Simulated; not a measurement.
# WH₃ (quartet): wave-function methods side by side at a displaced geometry (v1), def2-SVP

How much of the correlation energy of WH₃ (quartet) does each wave-function method recover here?

Computed with an electronic-structure code, Gaussian basis. Level: def2-SVP, core rule «outside noble gas», up to 4 orbitals frozen.

Plan: UHF; CCSD(T) on ROHF; CCSD(T) on UHF; CISD; CCSDT(Q) on ROHF; CCSDT(Q) on UHF; CASSCF and MRCISD+Q, 9 electrons in 9 orbitals; CASSCF and NEVPT2, 9 electrons in 9 orbitals.

29 further runs of the same task are left out: 3 for a known fault of the program, 12 that didn't finish, 14 set aside as unsound or not needed.

## (1) What is computed

The geometry is a PBE0/def2-TZVP stationary point (not a proven minimum) with its atoms shifted at random (size 0.040 Å). No spin-orbit coupling is included. Elements past krypton take def2 core potentials.

4 atoms, charge 0, spin multiplicity 4.

Atoms are counted from 1 here; the program's logs count them from 0.

Bond lengths: W1–H2 1.706 Å, W1–H3 1.710 Å, W1–H4 1.747 Å. Angles: H2–W1–H3 111.9°, H2–W1–H4 113.6°, H3–W1–H4 114.3°.

In the tables R marks a restricted open-shell determinant and U an unrestricted one; 'valence' is the active space of 9 electrons in 9 orbitals; energies count from the table's Hartree-Fock row.

## (2) UHF

Contents of in.yaml:

```yaml
crystal:
  periodic: [false, false, false]
  atoms:
    - {symbol: W, position_ang: [0.000069, -0.000022, -0.007369]}
    - {symbol: H, position_ang: [1.638159, -0.001991, 0.470379]}
    - {symbol: H, position_ang: [-0.787200, 1.454733, 0.425166]}
    - {symbol: H, position_ang: [-0.863499, -1.448743, 0.448566]}
basis:
  gaussian: {orbitals: def2-SVP}
magnetization: {spin_polarized: true, initial_magnetization: 3}
hamiltonian: {xc: hf}
output: {orbitals: {seedname: orbitals}}
```

Run with:

```bash
$ dft run in.yaml --threads 1 --pin off --events-out ev --progress --plain --max-ram 2393MiB
```

The program printed:

```text
Functional definition: HF
  name "HF"
  cite "Fock, Z. Phys. 61, 126 (1930) doi:10.1007/BF01340294"
  parent pbe
  exchange = exact_x
  correlation = 0
479 factors; integrals over basis functions are off by at most 8.8e-4 eV
mean field evaluation 1: about -1850.1863 eV, gradient 1.1e1 eV
mean field evaluation 2: about -1850.1909 eV, gradient 1.1e1 eV
mean field evaluation 4: about -1851.3077 eV, gradient 2.0e0 eV
mean field evaluation 8: about -1851.4316 eV, gradient 9.2e-2 eV
mean field evaluation 16: about -1847.4763 eV, gradient 1.4e0 eV
mean field -1851.43190690 eV, -68.0388676331 hartree, gradient 1.2e-5 eV, S^2 3.822791; 0 other end points of the search recorded, 0 dependent functions left out
reference -1851.43190690 eV, -68.0388676331 hartree; 10, 7 occupied and 37, 40 virtual orbitals, 479 factors
Total energy: -1851.43190690 eV, -68.0388676331 hartree
```

Wall time 1.7 s (1 thread of Intel Xeon at 2.50GHz, shared host).

From the report: ⟨S²⟩ of the determinant 3.823 (pure quartet: 3.75).

## (3) CCSD(T) on ROHF

in.yaml: that of step 2 with these lines changed.

```diff
@@ -9,4 +9,3 @@
   gaussian: {orbitals: def2-SVP}
-magnetization: {spin_polarized: true, initial_magnetization: 3}
-hamiltonian: {xc: hf}
-output: {orbitals: {seedname: orbitals}}
+magnetization: {spin_polarized: false, initial_magnetization: 3}
+correlation: {method: ccsd_t, electrons: outside_noble_gas}
```

Launched as before.

The program printed:

```text
Functional definition: HF
  name "HF"
  cite "Fock, Z. Phys. 61, 126 (1930) doi:10.1007/BF01340294"
  parent pbe
  exchange = exact_x
  correlation = 0
479 factors; integrals over basis functions are off by at most 8.8e-4 eV
mean field evaluation 1: about -1849.9700 eV, gradient 1.2e1 eV
mean field evaluation 2: about -1849.9747 eV, gradient 1.2e1 eV
mean field evaluation 4: about -1851.1470 eV, gradient 1.7e0 eV
mean field evaluation 8: about -1851.1888 eV, gradient 8.5e-2 eV
mean field evaluation 16: about -1851.1792 eV, gradient 5.3e-1 eV
mean field evaluation 32: about -1849.2723 eV, gradient 1.0e-1 eV
mean field -1851.18911484 eV, -68.0299451895 hartree, gradient 1.6e-6 eV, S^2 3.750000; 1 other end points of the search recorded, 0 dependent functions left out
mean field evaluation 64: about -1851.3077 eV, gradient 2.0e0 eV
determinant -1851.18911484 eV, -68.0299451895 hartree, with singles and doubles -1855.68335484 eV, -68.1951054630 hartree
determinant -1849.27520426 eV, -67.9596102728 hartree, with singles and doubles -1853.68301546 eV, -68.1215943465 hartree
4 core orbitals not correlated: weight in the atoms' cores, before any rotation towards them, 0.999 or more for the frozen orbitals, at most 0.000 for the correlated occupied ones
reference -1851.18911484 eV, -68.0299451895 hartree; 6, 3 occupied and 37, 40 virtual orbitals, 479 factors
second order -3.66196204 eV of doubles, -0.03815239 eV of singles
cycle   1  -4.49482250 eV  change   -5.8e-4 eV  update   9.3e-4
cycle   2  -4.49511778 eV  change   -3.0e-4 eV  update   6.4e-4
cycle   3  -4.49527498 eV  change   -1.6e-4 eV  update   3.0e-4
cycle   4  -4.49522063 eV  change    5.4e-5 eV  update   1.3e-4
cycle   5  -4.49538710 eV  change   -1.7e-4 eV  update   4.7e-5
cycle   6  -4.49540897 eV  change   -2.2e-5 eV  update   2.1e-5
cycle   7  -4.49538828 eV  change    2.1e-5 eV  update   1.1e-5
cycle   8  -4.49537929 eV  change    9.0e-6 eV  update   4.5e-6
perturbative correction -0.11835399 eV, -0.0043494289 hartree
Total energy: -1855.80284812 eV, -68.1994967602 hartree
```

Run time: 6.5 s. Hardware: 1 thread of Intel Xeon at 2.50GHz, shared host.

From the report: correlation -4.6137 eV; T1 0.042; largest double amplitude 0.03.

## (4) CCSD(T) on UHF

in.yaml: that of step 3 with these lines changed.

```diff
@@ -9,3 +9,3 @@
   gaussian: {orbitals: def2-SVP}
-magnetization: {spin_polarized: false, initial_magnetization: 3}
+magnetization: {spin_polarized: true, initial_magnetization: 3}
 correlation: {method: ccsd_t, electrons: outside_noble_gas}
```

The command is unchanged.

The program printed:

```text
Functional definition: HF
  name "HF"
  cite "Fock, Z. Phys. 61, 126 (1930) doi:10.1007/BF01340294"
  parent pbe
  exchange = exact_x
  correlation = 0
479 factors; integrals over basis functions are off by at most 8.8e-4 eV
mean field evaluation 1: about -1850.1863 eV, gradient 1.1e1 eV
mean field evaluation 2: about -1850.1909 eV, gradient 1.1e1 eV
mean field evaluation 4: about -1851.3077 eV, gradient 2.0e0 eV
mean field evaluation 8: about -1851.4316 eV, gradient 9.2e-2 eV
mean field evaluation 16: about -1851.3031 eV, gradient 2.0e0 eV
mean field evaluation 32: about -1847.3327 eV, gradient 5.4e-1 eV
mean field evaluation 64: about -1849.4744 eV, gradient 2.1e-3 eV
mean field -1851.43190690 eV, -68.0388676331 hartree, gradient 2.5e-6 eV, S^2 3.822791; 2 other end points of the search recorded, 0 dependent functions left out
determinant -1851.43190690 eV, -68.0388676331 hartree, with singles and doubles -1855.76203484 eV, -68.1979968998 hartree
determinant -1849.47439001 eV, -67.9669302140 hartree, with singles and doubles -1853.73565950 eV, -68.1235289794 hartree
4 core orbitals not correlated: weight in the atoms' cores, before any rotation towards them, 0.999 or more for the frozen orbitals, at most 0.001 for the correlated occupied ones
reference -1851.43190690 eV, -68.0388676331 hartree; 6, 3 occupied and 37, 40 virtual orbitals, 479 factors
second order -3.56856996 eV of doubles, -0.00000000 eV of singles
cycle   1  -4.33112029 eV  change   -9.9e-4 eV  update   1.4e-3
cycle   2  -4.33193683 eV  change   -8.2e-4 eV  update   1.0e-3
cycle   3  -4.33228565 eV  change   -3.5e-4 eV  update   4.3e-4
cycle   4  -4.33221960 eV  change    6.6e-5 eV  update   1.6e-4
cycle   5  -4.33250037 eV  change   -2.8e-4 eV  update   5.4e-5
cycle   6  -4.33256336 eV  change   -6.3e-5 eV  update   1.8e-5
cycle   7  -4.33256791 eV  change   -4.6e-6 eV  update   6.3e-6
perturbative correction -0.11591241 eV, -0.0042597024 hartree
Total energy: -1855.88038723 eV, -68.2023462697 hartree
```

Run time: 6 s. Hardware: 1 thread of Intel Xeon at 2.50GHz, shared host.

From the report: ⟨S²⟩ of the determinant 3.823 (pure quartet: 3.75); correlation -4.4485 eV; T1 0.035; largest double amplitude 0.03.

## (5) CISD

in.yaml: that of step 4 with these lines changed.

```diff
@@ -9,3 +9,3 @@
   gaussian: {orbitals: def2-SVP}
-magnetization: {spin_polarized: true, initial_magnetization: 3}
-correlation: {method: ccsd_t, electrons: outside_noble_gas}
+magnetization: {spin_polarized: false, initial_magnetization: 3}
+correlation: {active_space: {ras: {orbitals: [3, 3, 37], electrons: 9, max_holes: 2, max_particles: 2}, fixed_orbitals: true}}
```

The command is unchanged.

The program printed:

```text
Functional definition: HF
  name "HF"
  cite "Fock, Z. Phys. 61, 126 (1930) doi:10.1007/BF01340294"
  parent pbe
  exchange = exact_x
  correlation = 0
479 factors; integrals over basis functions are off by at most 8.8e-4 eV
mean field evaluation 1: about -1849.9700 eV, gradient 1.2e1 eV
mean field evaluation 2: about -1849.9747 eV, gradient 1.2e1 eV
mean field evaluation 4: about -1851.1470 eV, gradient 1.7e0 eV
mean field evaluation 8: about -1851.1888 eV, gradient 8.5e-2 eV
mean field -1851.18911484 eV, -68.0299451895 hartree, gradient 1.6e-6 eV, S^2 3.750000; 0 other end points of the search recorded, 0 dependent functions left out
reference -1851.18911484 eV, -68.0299451895 hartree; 10, 7 occupied and 37, 40 virtual orbitals, 479 factors
state -1855.38304700 eV, -68.1840693536 hartree
Total energy: -1855.38304700 eV, -68.1840693536 hartree
```

It took 16 s on 1 thread of Intel Xeon at 2.50GHz, shared host.

From the report: 167,185 determinants.

## (6) CCSDT(Q) on ROHF

in.yaml: that of step 5 with these lines changed.

```diff
@@ -10,2 +10,2 @@
 magnetization: {spin_polarized: false, initial_magnetization: 3}
-correlation: {active_space: {ras: {orbitals: [3, 3, 37], electrons: 9, max_holes: 2, max_particles: 2}, fixed_orbitals: true}}
+correlation: {method: ccsdt_q, electrons: outside_noble_gas}
```

Launched as before.

The program printed:

```text
Functional definition: HF
  name "HF"
  cite "Fock, Z. Phys. 61, 126 (1930) doi:10.1007/BF01340294"
  parent pbe
  exchange = exact_x
  correlation = 0
876 factors; integrals over basis functions are off by at most 2.0e-7 eV
mean field evaluation 1: about -1849.9703 eV, gradient 1.2e1 eV
mean field evaluation 2: about -1849.9748 eV, gradient 1.2e1 eV
mean field evaluation 4: about -1851.1471 eV, gradient 1.7e0 eV
mean field evaluation 8: about -1851.1888 eV, gradient 8.5e-2 eV
mean field evaluation 16: about -1851.1795 eV, gradient 5.3e-1 eV
mean field evaluation 32: about -1849.2724 eV, gradient 1.0e-1 eV
mean field -1851.18913423 eV, -68.0299459020 hartree, gradient 1.7e-6 eV, S^2 3.750000; 1 other end points of the search recorded, 0 dependent functions left out
mean field evaluation 64: about -1851.3078 eV, gradient 2.0e0 eV
determinant -1851.18913423 eV, -68.0299459020 hartree, with singles and doubles -1855.68336209 eV, -68.1951057293 hartree
determinant -1849.27523569 eV, -67.9596114278 hartree, with singles and doubles -1853.68303445 eV, -68.1215950447 hartree
4 core orbitals not correlated: weight in the atoms' cores, before any rotation towards them, 0.999 or more for the frozen orbitals, at most 0.000 for the correlated occupied ones
reference -1851.18913423 eV, -68.0299459020 hartree; 6, 3 occupied and 37, 40 virtual orbitals, 876 factors
second order -3.66196916 eV of doubles, -0.03815226 eV of singles
cycle   1  -4.16110804 eV  change   -4.6e-1 eV  update   9.1e-2
cycle   2  -4.48863569 eV  change   -3.3e-1 eV  update   4.2e-2
cycle   3  -4.63625434 eV  change   -1.5e-1 eV  update   2.7e-2
cycle   4  -4.63090850 eV  change    5.3e-3 eV  update   9.5e-3
cycle   5  -4.63294693 eV  change   -2.0e-3 eV  update   4.0e-3
cycle   6  -4.63514896 eV  change   -2.2e-3 eV  update   2.5e-3
cycle   7  -4.63611270 eV  change   -9.6e-4 eV  update   1.5e-3
cycle   8  -4.63787661 eV  change   -1.8e-3 eV  update   9.0e-4
cycle   9  -4.63794240 eV  change   -6.6e-5 eV  update   3.7e-4
cycle  10  -4.63769029 eV  change    2.5e-4 eV  update   1.6e-4
cycle  11  -4.63776363 eV  change   -7.3e-5 eV  update   7.4e-5
cycle  12  -4.63777319 eV  change   -9.6e-6 eV  update   3.7e-5
cycle  13  -4.63781176 eV  change   -3.9e-5 eV  update   1.6e-5
cycle  14  -4.63780849 eV  change    3.3e-6 eV  update   9.5e-6
cycle  15  -4.63780049 eV  change    8.0e-6 eV  update   4.9e-6
cycle  16  -4.63779925 eV  change    1.2e-6 eV  update   2.4e-6
cycle  17  -4.63780112 eV  change   -1.9e-6 eV  update   1.3e-6
cycle  18  -4.63780189 eV  change   -7.7e-7 eV  update   6.9e-7
perturbative correction -0.00310041 eV, -0.0001139379 hartree
Total energy: -1855.83003653 eV, -68.2004959156 hartree
```

Wall time 81 s (1 thread of Intel Xeon at 2.50GHz, shared host); peak memory 0.4 GiB.

From the report: correlation -4.6409 eV; T1 0.041; largest double amplitude 0.03.

(Part 1 of 2 ends here.)
